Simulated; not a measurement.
# SrTiO3: Al on a Ti site

What does Al on a Ti site do to the electrons of SrTiO3? The defect is relaxed in a supercell and its densities are compared with the perfect crystal's.

Computed with an electronic-structure code (DFT PBE, scalar-relativistic, plane waves, PAW, unless a step's input says otherwise).

## 1. The starting structure

It takes space group I4/mcm (No. 140, tetragonal). Conventional cell: a = 5.511 Å, b = 5.511 Å, c = 7.796 Å, α = 90.00°, β = 90.00°, γ = 90.00°. Around Sr (site symmetry -42m) lie 12 O at 2.73 to 2.78 Å. Around Ti (site symmetry 4/m) lie 6 O at 1.95 Å. O (site symmetry 422) has 2 Ti at 1.95 Å and 4 Sr at 2.76 Å as nearest neighbours. O (site symmetry m2m) is surrounded by 2 Ti at 1.95 Å and 4 Sr at 2.73 to 2.78 Å.

As a file:

```xyz
40
Lattice="5.5110 -5.5110 0.0000 5.5110 5.5110 0.0000 0.0000 0.0000 7.7960" Properties=species:S:1:pos:R:3 pbc="T T T"
Sr    2.7555    0.0000    5.8470
Sr    5.5110    2.7555    1.9490
Sr    5.5110   -2.7555    1.9490
Sr    8.2665    0.0000    5.8470
Sr    5.5110   -2.7555    5.8470
Sr    8.2665    0.0000    1.9490
Sr    2.7555    0.0000    1.9490
Sr    5.5110    2.7555    5.8470
Ti    0.0000    0.0000    0.0000
Ti    2.7555    2.7555    3.8980
Ti    2.7555   -2.7555    3.8980
Ti    5.5110    0.0000    0.0000
Ti    2.7555   -2.7555    0.0000
Ti    5.5110    0.0000    3.8980
Ti    0.0000    0.0000    3.8980
Ti    2.7555    2.7555    0.0000
O     0.0000    0.0000    1.9490
O     2.7555    2.7555    5.8470
O     2.7555   -2.7555    5.8470
O     5.5110    0.0000    1.9490
O     2.7555   -2.7555    1.9490
O     5.5110    0.0000    5.8470
O     0.0000    0.0000    5.8470
O     2.7555    2.7555    1.9490
O     6.8617   -1.4048    0.0000
O     9.6172    1.3507    3.8980
O     4.1062    1.3507    3.8980
O     6.8617    4.1062    0.0000
O     1.4048    1.3507    0.0000
O     4.1603    4.1062    3.8980
O     4.1603   -1.4048    3.8980
O     6.9158    1.3507    0.0000
O     4.1603   -4.1062    0.0000
O     6.9158   -1.3507    3.8980
O     1.4048   -1.3507    3.8980
O     4.1603    1.4048    0.0000
O     4.1062   -1.3507    0.0000
O     6.8617    1.4048    3.8980
O     6.8617   -4.1062    3.8980
O     9.6172   -1.3507    0.0000
```

The runs take a perfect supercell of 40 atoms; the defect goes to fractional position (0.000, 0.000, 0.000).

## 2. The perfect supercell

input.yaml reads:

```yaml
crystal:
  lattice:
    - [5.511, -5.511, 0.0]
    - [5.511, 5.511, 0.0]
    - [0.0, 0.0, 7.796]
  atoms:
    - { symbol: Sr, position: [0.25, 0.25, 0.75] }
    - { symbol: Sr, position: [0.25, 0.75, 0.25] }
    - { symbol: Sr, position: [0.75, 0.25, 0.25] }
    - { symbol: Sr, position: [0.75, 0.75, 0.75] }
    - { symbol: Sr, position: [0.75, 0.25, 0.75] }
    - { symbol: Sr, position: [0.75, 0.75, 0.25] }
    - { symbol: Sr, position: [0.25, 0.25, 0.25] }
    - { symbol: Sr, position: [0.25, 0.75, 0.75] }
    - { symbol: Ti, position: [0.0, 0.0, 0.0] }
    - { symbol: Ti, position: [0.0, 0.5, 0.5] }
    - { symbol: Ti, position: [0.5, 0.0, 0.5] }
    - { symbol: Ti, position: [0.5, 0.5, 0.0] }
    - { symbol: Ti, position: [0.5, 0.0, 0.0] }
    - { symbol: Ti, position: [0.5, 0.5, 0.5] }
    - { symbol: Ti, position: [0.0, 0.0, 0.5] }
    - { symbol: Ti, position: [0.0, 0.5, 0.0] }
    - { symbol: O, position: [0.0, 0.0, 0.25] }
    - { symbol: O, position: [0.0, 0.5, 0.75] }
    - { symbol: O, position: [0.5, 0.0, 0.75] }
    - { symbol: O, position: [0.5, 0.5, 0.25] }
    - { symbol: O, position: [0.5, 0.0, 0.25] }
    - { symbol: O, position: [0.5, 0.5, 0.75] }
    - { symbol: O, position: [0.0, 0.0, 0.75] }
    - { symbol: O, position: [0.0, 0.5, 0.25] }
    - { symbol: O, position: [0.75, 0.4951, 0.0] }
    - { symbol: O, position: [0.75, 0.9951, 0.5] }
    - { symbol: O, position: [0.25, 0.4951, 0.5] }
    - { symbol: O, position: [0.25, 0.9951, 0.0] }
    - { symbol: O, position: [0.0049, 0.25, 0.0] }
    - { symbol: O, position: [0.0049, 0.75, 0.5] }
    - { symbol: O, position: [0.5049, 0.25, 0.5] }
    - { symbol: O, position: [0.5049, 0.75, 0.0] }
    - { symbol: O, position: [0.75, 0.0049, 0.0] }
    - { symbol: O, position: [0.75, 0.5049, 0.5] }
    - { symbol: O, position: [0.25, 0.0049, 0.5] }
    - { symbol: O, position: [0.25, 0.5049, 0.0] }
    - { symbol: O, position: [0.4951, 0.25, 0.0] }
    - { symbol: O, position: [0.4951, 0.75, 0.5] }
    - { symbol: O, position: [0.9951, 0.25, 0.5] }
    - { symbol: O, position: [0.9951, 0.75, 0.0] }
basis:
  ecutwfc: 420
  fft_grid_basis: typed
kpoints:
  mp_grid: { grid: [2, 2, 2] }
hamiltonian:
  xc: pbe
  pseudopotentials: { kind: paw }
scf:
  occupations: { method: gaussian, width: 0.05 }
output:
  forces: true
  stress: false
  eigenvalues: true
  bader: false
  write_density: true
  volumetric_format: npy
```

On the command line:

```sh
$ dft run input.yaml --threads 4 --pin off --max-ram 10240MiB --backend cpu --events-out ev --progress --plain --runs-dir out
```

Output, cut to the lines that bear on the results:

```text
Warning: RAYON_NUM_THREADS=4 ignored (pool sized by the plan → 4); use --threads N
[...]
Pseudopotentials: kind: paw
Pseudopotential: Sr, paw, valence charge 10, recommended cutoff 420 eV (normal), Sr.paw
Pseudopotential: Ti, paw, valence charge 12, recommended cutoff 420 eV (normal), Ti.paw
Pseudopotential: O, paw, valence charge 6, recommended cutoff 420 eV (normal), O.paw
Functional definition: PBE
[...]
Crystal: 40 atoms, lattice volume = 473.547 Å³
Basis set: ecut = 420 eV, 9171 PW (Γ), exchange–correlation on 108×108×108 points (8 copies of the dense FFT grid, shifted against one another)
Bands: 200, of which v1, the nominal top of the filled ones, is band 160 counted from 1 (159 counted from 0)
[...]
SCF iter   6: F=-62035.523295 eV  HF=-62035.523295 eV  |F-HF|=8.08e-9  |Δ(HF+E_count)|=   1.65e-7  Δρ=3.58e-6  dr2=3.55e-8  ethr=3.13e-11  ⟨swp⟩=9.0  Hψ=4647  notcnv=0
[...]
SCF converged after 6 iterations
Free energy (F): -62035.523295 eV
[...]
E sigma→0 (E₀):  -62035.523295 eV
Fermi energy:    11.019422 eV
[...]
--- Forces (eV/Å), atoms counted from 1 ---
  atom   1  Sr    -0.00000000     0.00000000    -0.00000000
  atom   2  Sr    -0.00000000     0.00000000     0.00000000
  atom   3  Sr    -0.00000000    -0.00000000     0.00000000
  atom   4  Sr    -0.00000000     0.00000000     0.00000000
  atom   5  Sr    -0.00000000     0.00000000     0.00000000
  atom   6  Sr     0.00000000    -0.00000000    -0.00000000
  atom   7  Sr     0.00000000     0.00000000     0.00000000
  atom   8  Sr    -0.00000000     0.00000000    -0.00000000
[...]
--- Band table (eV; the first three rows and the last of 6) ---
[...]
```

It took 10 s on 4 threads of Arm Neoverse V1, shared host; peak memory 2.2 GiB.

[end of part 1 of 4]
